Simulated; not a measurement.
# ZnSi2N: from a guess to a relaxed structure, part 2 of 3

Where does this trial cell of ZnSi2N go when cell and atoms are let free?

DFT PBE, scalar-relativistic, plane waves, PAW.

### Step 4. A loose first relaxation

The input, input.yaml:

```yaml
crystal:
  lattice:
    - [3.47664901, 0.0, 0.0]
    - [0.0, 3.47664901, 0.0]
    - [0.0, 0.0, 4.74428659]
  atoms:
    - { symbol: Zn, position: [0.0, 0.0, 0.0] }
    - { symbol: Si, position: [0.0, 0.0, 0.5] }
    - { symbol: Si, position: [0.5, 0.5, 0.0] }
    - { symbol: "N", position: [0.5, 0.5, 0.5] }
basis:
  ecutwfc: 420
kpoints:
  mp_grid: { grid: [6, 6, 4] }
hamiltonian:
  xc: pbe
scf:
  occupations: { method: gaussian, width: 0.1 }
  lower_state_search: "off"
output:
  forces: true
  stress: true
  eigenvalues: true
relax:
  adjacent_minimum: "off"
  f_tol: 0.04
  max_steps: 70
  cell: { stress_tol: 0.4 }
```

Started as:

```bash
$ dft run input.yaml --threads 1 --pin off --max-ram 2560MiB --backend cpu --events-out ev --progress --plain --runs-dir out
```

The program printed:

```text
Warning: RAYON_NUM_THREADS=1 ignored (pool sized by the plan → 1); use --threads N
Engine: dft, x86_64-unknown-linux-gnu
Pseudopotentials: kind: paw
Pseudopotential: Zn, paw, valence charge 12, recommended cutoff 420 eV (normal), Zn.paw
Pseudopotential: Si, paw, valence charge 4, recommended cutoff 420 eV (normal), Si.paw
Pseudopotential: N, paw, valence charge 5, recommended cutoff 420 eV (normal), N.paw
Functional definition: PBE
  parameter kappa = 0.804
  parameter beta = 0.06672455060314922
  exchange = pbe_x(kappa = kappa, mu = beta*pi^2/3)
  correlation = pbe_c(beta = beta)
Crystal: 4 atoms, lattice volume = 57.345 Å³
Basis set: ecut = 420 eV, 1107 PW (Γ), exchange–correlation on 48×48×64 points (8 copies of the dense FFT grid, shifted against one another)
Bands: 17, of which v1, the nominal top of the filled ones, is band 13 counted from 1 (12 counted from 0)
Symmetry: 16 space group operations
Space group: P4/mmm (ITA 123), of the structure as read, at distance tolerance 3.9e-5 Å
k-points: 30 of 144
Non-local potential: Zn, projectors of the file, l = 0: 2, l = 1: 2, l = 2: 3, l = 3: 1
Non-local potential: Si, projectors of the file, l = 0: 2, l = 1: 2, l = 2: 2
Non-local potential: N, projectors of the file, l = 0: 2, l = 1: 2, l = 2: 1
PAW form: soft (Blöchl's): semilocal exchange-correlation on the pseudo side does not see the compensation charge
PAW one-centre angular grid: Zn, 590 points (default); XC on 64 Gauss nodes
PAW one-centre angular grid: Si, 110 points (default); XC on 64 Gauss nodes
PAW one-centre angular grid: N, 110 points (default); XC on 64 Gauss nodes
Initial density: superposition of atomic densities (neutral atoms: chi_scale 0, normalization atom), corrected by the library's trained network
Initial wavefunctions: pseudopotential atomic-orbital guess
Functional: x = pbe(κ = 0.804, μ = 0.2195149727645171), c = pbe(β = 0.06672455060314922)
SCF iter   1: F=—  HF=-4971.310223 eV  |F-HF|=—  |Δ(HF+E_count)|=         —  Δρ=8.45e-3  dr2=3.35e-2  ethr=1.77e-3  ⟨swp⟩=5.2  Hψ=2693  notcnv=0
preconditioner: auto → Kerker (q_TF=auto, 2.376 Å⁻¹)  [metal: Δε(μ)=0.046 eV  Ē_g=9.655 eV  σ=0.100 eV  W_gap=0.25  n_scr=14 (ndim 8)  ℏωp=24.5 eV  f_vac=0.000  D(μ)=3.52/eV (n_scr^D=36)]
SCF iter   2: F=—  HF=-4971.304655 eV  |F-HF|=—  |Δ(HF+E_count)|=   5.57e-3  Δρ=3.96e-3  dr2=7.34e-3  ethr=1.34e-4  ⟨swp⟩=1.9  Hψ=886  notcnv=0  defer=2
SCF iter   3: F=—  HF=-4971.302765 eV  |F-HF|=—  |Δ(HF+E_count)|=   1.89e-3  Δρ=1.79e-3  dr2=2.13e-3  ethr=2.94e-5  ⟨swp⟩=2.3  Hψ=797  notcnv=0  defer=2
SCF iter   4: F=—  HF=-4971.302024 eV  |F-HF|=—  |Δ(HF+E_count)|=   7.41e-4  Δρ=5.51e-4  dr2=1.61e-4  ethr=8.50e-6  ⟨swp⟩=2.0  Hψ=752  notcnv=0  defer=2
SCF iter   5: F=—  HF=-4971.302011 eV  |F-HF|=—  |Δ(HF+E_count)|=   1.28e-5  Δρ=1.35e-4  dr2=7.68e-6  ethr=6.45e-7  ⟨swp⟩=2.1  Hψ=835  notcnv=0  defer=2
SCF iter   6: F=—  HF=-4971.302036 eV  |F-HF|=—  |Δ(HF+E_count)|=   2.51e-5  Δρ=2.09e-5  dr2=2.05e-7  ethr=3.07e-8  ⟨swp⟩=2.5  Hψ=818  notcnv=0  defer=2
SCF iter   7: F=-4971.302036 eV  HF=-4971.302036 eV  |F-HF|=6.22e-9  |Δ(HF+E_count)|=   1.04e-7  Δρ=9.04e-6  dr2=2.93e-8  ethr=4.00e-10  ⟨swp⟩=6.2  Hψ=2395  notcnv=0
SCF 1 converged in 7 iterations: F = -4971.302036 eV  dr2 = 2.93e-8
relax step   1: F+E_penalty+E_count = -4971.30203639 eV  Δ(F+E_penalty+E_count) = +0.000e0 eV  max|allowed force component| = 9.491e-30 eV/Å  Δτ_max = 0.0000 Å  P = -8.426 GPa  Ω = 57.345 Å³  (7 SCF iters, dr2 threshold 1.00e-7 eV, accepted)
Crystal: 4 atoms, lattice volume = 53.834 Å³
Basis set: ecut = 420 eV, 1059 PW (Γ), exchange–correlation on 48×48×64 points (8 copies of the dense FFT grid, shifted against one another)
Initial density: handed on by an earlier stage of this run
Initial wavefunctions: those handed on with the density
iter 1 solved again at ethr=1.26e-4 eV; its pass at ethr=3.10e-3 eV (dr2=3.15e-2 eV) is discarded
SCF iter   1: F=—  HF=-4971.443429 eV  |F-HF|=—  |Δ(HF+E_count)|=         —  Δρ=7.11e-3  dr2=3.17e-2  ethr=1.26e-4  ⟨swp⟩=1.0  Hψ=3159  notcnv=0
preconditioner: auto → Kerker (q_TF=auto, 2.401 Å⁻¹)  [metal: Δε(μ)=0.039 eV  Ē_g=9.908 eV  σ=0.100 eV  W_gap=0.21  n_scr=14 (ndim 8)  ℏωp=25.3 eV  f_vac=0.000  D(μ)=2.85/eV (n_scr^D=28)]
SCF iter   2: F=—  HF=-4971.438026 eV  |F-HF|=—  |Δ(HF+E_count)|=   5.40e-3  Δρ=2.75e-3  dr2=1.03e-2  ethr=1.26e-4  ⟨swp⟩=2.1  Hψ=687  notcnv=0
SCF iter   3: F=—  HF=-4971.436105 eV  |F-HF|=—  |Δ(HF+E_count)|=   1.92e-3  Δρ=2.02e-3  dr2=1.89e-3  ethr=4.11e-5  ⟨swp⟩=2.4  Hψ=787  notcnv=0
SCF iter   4: F=—  HF=-4971.435438 eV  |F-HF|=—  |Δ(HF+E_count)|=   6.67e-4  Δρ=6.02e-4  dr2=1.90e-4  ethr=7.56e-6  ⟨swp⟩=2.2  Hψ=753  notcnv=0
SCF iter   5: F=—  HF=-4971.435456 eV  |F-HF|=—  |Δ(HF+E_count)|=   1.78e-5  Δρ=9.71e-5  dr2=9.33e-6  ethr=7.61e-7  ⟨swp⟩=2.2  Hψ=728  notcnv=0
SCF iter   6: F=—  HF=-4971.435458 eV  |F-HF|=—  |Δ(HF+E_count)|=   1.76e-6  Δρ=3.70e-5  dr2=1.16e-6  ethr=3.73e-8  ⟨swp⟩=2.4  Hψ=842  notcnv=0
SCF iter   7: F=-4971.435458 eV  HF=-4971.435458 eV  |F-HF|=3.82e-8  |Δ(HF+E_count)|=   5.25e-8  Δρ=1.35e-5  dr2=6.63e-8  ethr=1.60e-9  ⟨swp⟩=5.1  Hψ=2329  notcnv=0
SCF 2 converged in 7 iterations: F = -4971.435458 eV  dr2 = 6.63e-8
relax step   2: F+E_penalty+E_count = -4971.43545758 eV  Δ(F+E_penalty+E_count) = -1.334e-1 eV  max|allowed force component| = 8.711e-29 eV/Å  Δτ_max = 0.0000 Å  P = -2.957 GPa  Ω = 53.834 Å³  energy of the carried Pulay correction = +4.719e-3 eV  (7 SCF iters, dr2 threshold 4.00e-7 eV, accepted)
Crystal: 4 atoms, lattice volume = 52.038 Å³
Basis set: ecut = 420 eV, 1039 PW (Γ), exchange–correlation on 48×48×64 points (8 copies of the dense FFT grid, shifted against one another)
iter 1 solved again at ethr=4.87e-5 eV; its pass at ethr=3.10e-3 eV (dr2=1.22e-2 eV) is discarded
SCF iter   1: F=—  HF=-4971.455616 eV  |F-HF|=—  |Δ(HF+E_count)|=         —  Δρ=4.23e-3  dr2=1.22e-2  ethr=4.87e-5  ⟨swp⟩=1.0  Hψ=3089  notcnv=0
preconditioner: auto → Kerker (q_TF=auto, 2.415 Å⁻¹)  [metal: Δε(μ)=0.079 eV  Ē_g=10.136 eV  σ=0.100 eV  W_gap=0.41  n_scr=14 (ndim 8)  ℏωp=25.7 eV  f_vac=0.000  D(μ)=2.88/eV (n_scr^D=28)]
SCF iter   2: F=—  HF=-4971.453587 eV  |F-HF|=—  |Δ(HF+E_count)|=   2.03e-3  Δρ=1.69e-3  dr2=4.09e-3  ethr=4.87e-5  ⟨swp⟩=1.9  Hψ=649  notcnv=0
SCF iter   3: F=—  HF=-4971.452842 eV  |F-HF|=—  |Δ(HF+E_count)|=   7.45e-4  Δρ=1.21e-3  dr2=6.42e-4  ethr=1.63e-5  ⟨swp⟩=2.6  Hψ=838  notcnv=0
SCF iter   4: F=—  HF=-4971.452590 eV  |F-HF|=—  |Δ(HF+E_count)|=   2.52e-4  Δρ=3.66e-4  dr2=7.00e-5  ethr=2.57e-6  ⟨swp⟩=2.0  Hψ=729  notcnv=0
SCF iter   5: F=—  HF=-4971.452607 eV  |F-HF|=—  |Δ(HF+E_count)|=   1.73e-5  Δρ=5.92e-5  dr2=3.12e-6  ethr=2.80e-7  ⟨swp⟩=2.3  Hψ=759  notcnv=0
SCF iter   6: F=-4971.452608 eV  HF=-4971.452608 eV  |F-HF|=1.66e-7  |Δ(HF+E_count)|=   5.92e-7  Δρ=2.20e-5  dr2=3.05e-7  ethr=1.60e-9  ⟨swp⟩=6.4  Hψ=2583  notcnv=0
SCF 3 converged in 6 iterations: F = -4971.452608 eV  dr2 = 3.05e-7
relax step   3: F+E_penalty+E_count = -4971.45260772 eV  Δ(F+E_penalty+E_count) = -1.715e-2 eV  max|allowed force component| = 8.631e-29 eV/Å  Δτ_max = 0.0000 Å  P = +0.675 GPa  Ω = 52.038 Å³  energy of the carried Pulay correction = +7.256e-3 eV  (6 SCF iters, dr2 threshold 4.00e-7 eV, accepted)
Crystal: 4 atoms, lattice volume = 52.302 Å³
iter 1 solved again at ethr=6.29e-7 eV; its pass at ethr=3.10e-3 eV (dr2=1.57e-4 eV) is discarded
SCF iter   1: F=—  HF=-4971.453114 eV  |F-HF|=—  |Δ(HF+E_count)|=         —  Δρ=6.48e-4  dr2=1.38e-4  ethr=6.29e-7  ⟨swp⟩=2.0  Hψ=2886  notcnv=0
preconditioner: auto → Kerker (q_TF=auto, 2.412 Å⁻¹)  [metal: Δε(μ)=0.062 eV  Ē_g=10.123 eV  σ=0.100 eV  W_gap=0.31  n_scr=14 (ndim 8)  ℏωp=25.7 eV  f_vac=0.000  D(μ)=3.21/eV (n_scr^D=36)]
SCF iter   2: F=—  HF=-4971.453111 eV  |F-HF|=—  |Δ(HF+E_count)|=   2.58e-6  Δρ=2.28e-4  dr2=3.04e-5  ethr=5.54e-7  ⟨swp⟩=2.0  Hψ=657  notcnv=0
SCF iter   3: F=—  HF=-4971.453102 eV  |F-HF|=—  |Δ(HF+E_count)|=   9.51e-6  Δρ=1.58e-4  dr2=1.09e-5  ethr=1.21e-7  ⟨swp⟩=2.1  Hψ=724  notcnv=0
SCF iter   4: F=—  HF=-4971.453099 eV  |F-HF|=—  |Δ(HF+E_count)|=   3.00e-6  Δρ=4.41e-5  dr2=1.11e-6  ethr=4.35e-8  ⟨swp⟩=2.2  Hψ=752  notcnv=0
iter 5 did not close the SCF: its close was put off for the readings that it lacked (scf_convergence_deferred on its scf_iter line)
SCF iter   5: F=-4971.453099 eV  HF=-4971.453099 eV  |F-HF|=3.76e-9  |Δ(HF+E_count)|=   7.64e-8  Δρ=6.31e-6  dr2=2.49e-8  ethr=4.44e-9  ⟨swp⟩=2.5  Hψ=809  notcnv=0
SCF iter   6: F=-4971.453099 eV  HF=-4971.453099 eV  |F-HF|=2.96e-10  |Δ(HF+E_count)|=   1.49e-8  Δρ=1.81e-6  dr2=1.67e-9  ethr=9.96e-11  ⟨swp⟩=1.9  Hψ=1708  notcnv=0
SCF 4 converged in 6 iterations: F = -4971.453099 eV  dr2 = 1.67e-9
relax step   4: F+E_penalty+E_count = -4971.45309890 eV  Δ(F+E_penalty+E_count) = -4.912e-4 eV  max|allowed force component| = 4.733e-30 eV/Å  Δτ_max = 0.0000 Å  P = +0.059 GPa  Ω = 52.302 Å³  energy of the carried Pulay correction = +6.883e-3 eV  (6 SCF iters, dr2 threshold 4.00e-7 eV, accepted)
Crystal: 4 atoms, lattice volume = 52.290 Å³
iter 1 solved again at ethr=2.72e-6 eV; its pass at ethr=3.10e-3 eV (dr2=6.81e-4 eV) is discarded
SCF iter   1: F=—  HF=-4971.453557 eV  |F-HF|=—  |Δ(HF+E_count)|=         —  Δρ=7.62e-4  dr2=7.15e-4  ethr=2.72e-6  ⟨swp⟩=2.2  Hψ=2929  notcnv=0
preconditioner: auto → Kerker (q_TF=auto, 2.413 Å⁻¹)  [metal: Δε(μ)=0.065 eV  Ē_g=10.124 eV  σ=0.100 eV  W_gap=0.34  n_scr=14 (ndim 8)  ℏωp=25.7 eV  f_vac=0.000  D(μ)=3.06/eV (n_scr^D=28)]
SCF iter   2: F=—  HF=-4971.453462 eV  |F-HF|=—  |Δ(HF+E_count)|=   9.54e-5  Δρ=3.89e-4  dr2=2.01e-4  ethr=2.72e-6  ⟨swp⟩=1.0  Hψ=510  notcnv=0
SCF iter   3: F=—  HF=-4971.453452 eV  |F-HF|=—  |Δ(HF+E_count)|=   9.45e-6  Δρ=1.44e-4  dr2=9.23e-6  ethr=8.02e-7  ⟨swp⟩=2.5  Hψ=824  notcnv=0
SCF iter   4: F=—  HF=-4971.453449 eV  |F-HF|=—  |Δ(HF+E_count)|=   3.86e-6  Δρ=4.56e-5  dr2=1.14e-6  ethr=3.69e-8  ⟨swp⟩=2.1  Hψ=776  notcnv=0
iter 5 did not close the SCF: its close was put off for the readings that it lacked (scf_convergence_deferred on its scf_iter line)
SCF iter   5: F=-4971.453448 eV  HF=-4971.453448 eV  |F-HF|=4.02e-8  |Δ(HF+E_count)|=   3.23e-7  Δρ=1.38e-5  dr2=7.52e-8  ethr=4.55e-9  ⟨swp⟩=2.5  Hψ=840  notcnv=0
SCF iter   6: F=-4971.453448 eV  HF=-4971.453448 eV  |F-HF|=1.37e-9  |Δ(HF+E_count)|=   7.68e-9  Δρ=2.45e-6  dr2=3.25e-9  ethr=3.01e-10  ⟨swp⟩=2.3  Hψ=1952  notcnv=0
SCF 5 converged in 6 iterations: F = -4971.453448 eV  dr2 = 3.25e-9
relax step   5: F+E_penalty+E_count = -4971.45344826 eV  Δ(F+E_penalty+E_count) = -3.494e-4 eV  max|allowed force component| = 2.219e-31 eV/Å  Δτ_max = 0.0000 Å  P = +0.002 GPa  Ω = 52.290 Å³  energy of the carried Pulay correction = +6.909e-3 eV  (6 SCF iters, dr2 threshold 4.00e-7 eV, accepted)
Initial wavefunctions: pseudopotential atomic-orbital guess (no wavefunctions were taken with the density)
iter 1 solved again at ethr=9.27e-8 eV; its pass at ethr=3.10e-3 eV (dr2=2.32e-5 eV) is discarded
SCF iter   1: F=—  HF=-4971.448785 eV  |F-HF|=—  |Δ(HF+E_count)|=         —  Δρ=2.57e-4  dr2=6.90e-6  ethr=9.27e-8  ⟨swp⟩=3.0  Hψ=4138  notcnv=0
preconditioner: auto → Kerker (q_TF=auto, 2.413 Å⁻¹)  [metal: Δε(μ)=0.061 eV  Ē_g=10.121 eV  σ=0.100 eV  W_gap=0.32  n_scr=14 (ndim 8)  ℏωp=25.7 eV  f_vac=0.000  D(μ)=3.16/eV (n_scr^D=36)]
SCF iter   2: F=—  HF=-4971.448826 eV  |F-HF|=—  |Δ(HF+E_count)|=   4.08e-5  Δρ=1.71e-4  dr2=4.73e-6  ethr=2.76e-8  ⟨swp⟩=2.0  Hψ=843  notcnv=0
SCF iter   3: F=—  HF=-4971.448830 eV  |F-HF|=—  |Δ(HF+E_count)|=   4.42e-6  Δρ=4.36e-5  dr2=1.39e-7  ethr=1.89e-8  ⟨swp⟩=2.9  Hψ=1009  notcnv=0
SCF iter   4: F=—  HF=-4971.448829 eV  |F-HF|=—  |Δ(HF+E_count)|=   9.75e-7  Δρ=8.37e-6  dr2=3.59e-8  ethr=5.57e-10  ⟨swp⟩=2.0  Hψ=885  notcnv=0
SCF iter   5: F=—  HF=-4971.448829 eV  |F-HF|=—  |Δ(HF+E_count)|=   1.31e-8  Δρ=2.46e-6  dr2=9.21e-10  ethr=1.44e-10  ⟨swp⟩=2.0  Hψ=684  notcnv=0
SCF iter   6: F=-4971.448829 eV  HF=-4971.448829 eV  |F-HF|=5.82e-11  |Δ(HF+E_count)|=   3.40e-9  Δρ=4.51e-7  dr2=2.45e-11  ethr=3.68e-12  ⟨swp⟩=4.1  Hψ=1672  notcnv=0
SCF 6 converged in 6 iterations: F = -4971.448829 eV  dr2 = 2.45e-11
relax step   6: F+E_penalty+E_count = -4971.44882909 eV  Δ(F+E_penalty+E_count) = +4.619e-3 eV  max|allowed force component| = 1.208e-30 eV/Å  Δτ_max = 0.0000 Å  P = -0.126 GPa  Ω = 52.290 Å³  stress off target by 1.54e-1 GPa  SCF on the basis re-selected at this cell (its energy is not comparable with the rows above)  (6 SCF iters)
basis re-selected at this cell: Δ(F+E_penalty+E_count) = +4.619e-3 eV, ΔP = -0.129 GPa vs the last step (what re-selecting the basis moved, of the pressure what is left beyond the Pulay correction that the steps carried, after the strain that the cell walked since its last selection, with what the two solves' SCF thresholds leave and, on support functions, any second-order correction that the steps lacked; it is no measure of the basis error at this ecutwfc). This SCF's stress stands 1.54e-1 GPa from its target on what of the cell is left free (relax.cell.stress_tol is 4.00e-1 GPa) and its largest allowed force component is 1.21e-30 eV/Å (relax.f_tol is 4.00e-2 eV/Å): within both
SCF converged after 6 iterations
Free energy (F): -4971.448829 eV
Harris-Foulkes:  -4971.448829 eV  (|F-HF|=5.82e-11)
Internal energy: -4971.433033 eV  (E = F + TS)
E sigma→0 (E₀):  -4971.440931 eV
Entropy (-TS):   -0.015796 eV (-3.949 meV/atom)
Fermi energy:    9.619764 eV
--- Per-component energies (eV) ---
  E_band       = 79.220151
  E_kinetic    = 336.365702
  E_local      = -2032.032638  (includes V_loc(G=0)·N_el)
  E_nonlocal   = 700.650279
  E_hartree    = 849.703329
  E_xc         = -309.726293
  E_vxc        = -224.449879  (∫ρ·V_xc dr)
  E_paw        = -2967.795268  (= ΣΔE_a)
  E_vpaw       = -400.719693  (= ΣTr[D̂ρ^β])
  E_aug_tail   = -0.000229  (compensation charges beyond the density's cutoff)
  E_ewald      = -1548.597915
  E_smearing   = -0.015796  (= −TS)
  E_closure    = 0.000000  (closes the sum)
  Σ components = -4971.448829   (vs F -4971.448829, Δ=0.00e0)
--- Forces (eV/Å), atoms counted from 1 ---
  atom   1  Zn     0.00000000     0.00000000     0.00000000
  atom   2  Si     0.00000000     0.00000000     0.00000000
  atom   3  Si     0.00000000     0.00000000     0.00000000
  atom   4  N      0.00000000    -0.00000000     0.00000000
  max |Σ_I F_I| component: 1.77e-30 eV/Å
--- Stress (GPa, compression-positive) ---
       -0.112165       0.000000       0.000000
        0.000000      -0.112165       0.000000
        0.000000       0.000000      -0.153972
  P = ⅓ Tr σ = -0.1261 GPa (-1.261 kbar)
--- Band table (eV; the first three rows and the last of 30) ---
  k-point 0: bands = ["-5.4032", "-0.1008", "1.4669", "1.5988", "1.7508", "1.9245", "1.9245", "3.4813", "6.4308", "6.7693", "6.7693", "10.3869", "11.3004", "11.3004", "13.8857", "15.6518", "16.9253"]
  k-point 1: bands = ["-5.2038", "-0.9434", "1.4116", "1.6011", "1.7511", "1.9086", "1.9086", "4.1907", "6.9840", "6.9840", "7.2035", "10.1156", "10.7494", "10.7494", "14.2531", "14.7641", "16.7331"]
  k-point 2: bands = ["-4.9546", "-1.6736", "1.4600", "1.6034", "1.7515", "1.8930", "1.8930", "4.4516", "7.2479", "7.2479", "8.3079", "10.1983", "10.1983", "11.3292", "11.3797", "15.2529", "15.4731"]
  k-point 29: bands = ["-3.3865", "0.4476", "1.5823", "1.6381", "1.6381", "2.1025", "3.8249", "4.5126", "4.7282", "4.7282", "5.5210", "5.5210", "5.7346", "10.8015", "13.4516", "15.9614", "15.9614"]
--- Relaxed structure (5 steps of the walk, 5 accepted, 1 SCFs on fresh bases) ---
  F+E_penalty+E_count = -4971.44882909 eV   max|allowed force component| = 1.208e-30 eV/Å   (the final SCF, on the basis selected at the relaxed cell)
  cell:  # Å, volume = 52.2895 Å³
    - [3.3505264168417344, -4.3408735842764607e-35, 0.0]
    - [3.906786225848815e-34, 3.3505264168417344, 0.0]
    - [0.0, 0.0, 4.657884258103768]
  atoms:
    - { symbol: Zn, position: [-8.571121705882236e-36, 2.38706584787095e-36, 0.0] }
    - { symbol: Si, position: [5.940615714885636e-36, 1.4200675015662877e-37, 0.5] }
    - { symbol: Si, position: [0.5, 0.5, 0.0] }
    - { symbol: N, position: [0.5, 0.5, 0.5] }
```

Run time: 14 s. Hardware: 1 thread of Intel Xeon at 2.70GHz, shared host; peak memory 0.37 GiB.

Step by step:

| step | E - E(step 1) (eV/cell) | largest force component (eV/Å) | pressure (GPa) | volume (Å³) |
| --- | --- | --- | --- | --- |
| 1 | 0.0000 | 0.0000 | -8.43 | 57.34 |
| 2 | -0.1334 | 0.0000 | -2.96 | 53.83 |
| 3 | -0.1506 | 0.0000 | 0.67 | 52.04 |
| 4 | -0.1511 | 0.0000 | 0.06 | 52.30 |
| 5 | -0.1514 | 0.0000 | 0.00 | 52.29 |
| 6 | -0.1468 | 0.0000 | -0.13 | 52.29 |

Step 1 is the start. Step 6 repeats the geometry before it on a plane-wave basis chosen anew for that cell, so its energy need not be comparable with the rows above.

|  | before | after | change |
| --- | --- | --- | --- |
| a (Å) | 3.477 | 3.351 | -3.6 % |
| b (Å) | 3.477 | 3.351 | -3.6 % |
| c (Å) | 4.744 | 4.658 | -1.8 % |
| volume (Å³/atom) | 14.34 | 13.07 | -8.8 % |
| shortest distance (Å) | 2.372 | 2.329 | -1.8 % |
| space group (0.01 Å) | P4/mmm | P4/mmm | same |

The run keeps the 16 symmetry operations of the start, so it could not have lowered the symmetry.

### Step 5. Spin check on a coarse mesh

The input, input.yaml:

```yaml
crystal:
  lattice:
    - [3.3505264168, 0.0, 0.0]
    - [0.0, 3.3505264168, 0.0]
    - [0.0, 0.0, 4.6578842581]
  atoms:
    - { symbol: Zn, position: [0.0, 0.0, 0.0] }
    - { symbol: Si, position: [0.0, 0.0, 0.5] }
    - { symbol: Si, position: [0.5, 0.5, 0.0] }
    - { symbol: "N", position: [0.5, 0.5, 0.5], spin: 1.0 }
basis:
  ecutwfc: 420
kpoints:
  mp_grid: { grid: [6, 6, 4] }
hamiltonian:
  xc: pbe
scf:
  occupations: { method: gaussian, width: 0.1 }
  lower_state_search: "off"
output:
  forces: true
  stress: true
  eigenvalues: true
  populations: true
magnetization:
  spin_polarized: true
```

Started as:

```bash
$ dft run input.yaml --threads 1 --pin off --max-ram 2560MiB --backend cpu --events-out ev --progress --plain --runs-dir out
```

The program printed, cut to the lines that bear on the results:

```text
[...]
SCF converged after 20 iterations
Magnetization: -0.0000 μB (12.5000 up, 12.5000 down)
Absolute magnetization: 0.0000 μB (∫|ρ↑−ρ↓|, with the PAW one-centre terms)
Spin contamination: 0.0000 ħ² per cell (⟨S²⟩ above its minimum at these occupations)
[...]
--- Band table (eV; the first three rows and the last of 60) ---
  k-point 0 ↑: bands = ["-5.4032", "-0.1008", "1.4669", "1.5988", "1.7508", "1.9245", "1.9245", "3.4813", "6.4308", "6.7694", "6.7694", "10.3869", "11.3004", "11.3004", "13.8857", "15.6518", "16.9254"]
[...]
--- Löwdin populations: 4 sites ---
  site symbol       q [e]    m [muB]
     0     Zn     10.6885    -0.0000
     1     Si      3.8697    -0.0000
     2     Si      4.3766    -0.0000
     3      N      5.7227    -0.0000
  spilling = 0.013698 (of n_electrons = 25.000000)
```

Wall time 7.4 s (1 thread of Intel Xeon at 2.70GHz, shared host); peak memory 0.37 GiB.

Site by site:

```csv
atom,Löwdin electrons
Zn1,10.69
Si2,3.87
Si3,4.38
N4,5.72
```

The Löwdin counts miss 0.34 of the 25 electrons, which the atomic orbitals do not span, so they are no charges.

The same cell is solved with trial moments on N. The largest site moment that stays is 0.00 μB and the cell's total 0.00 μB. The workflow keeps spin only above 0.25 μB on a site, so the next run goes without spin.

[end of part 2 of 3]
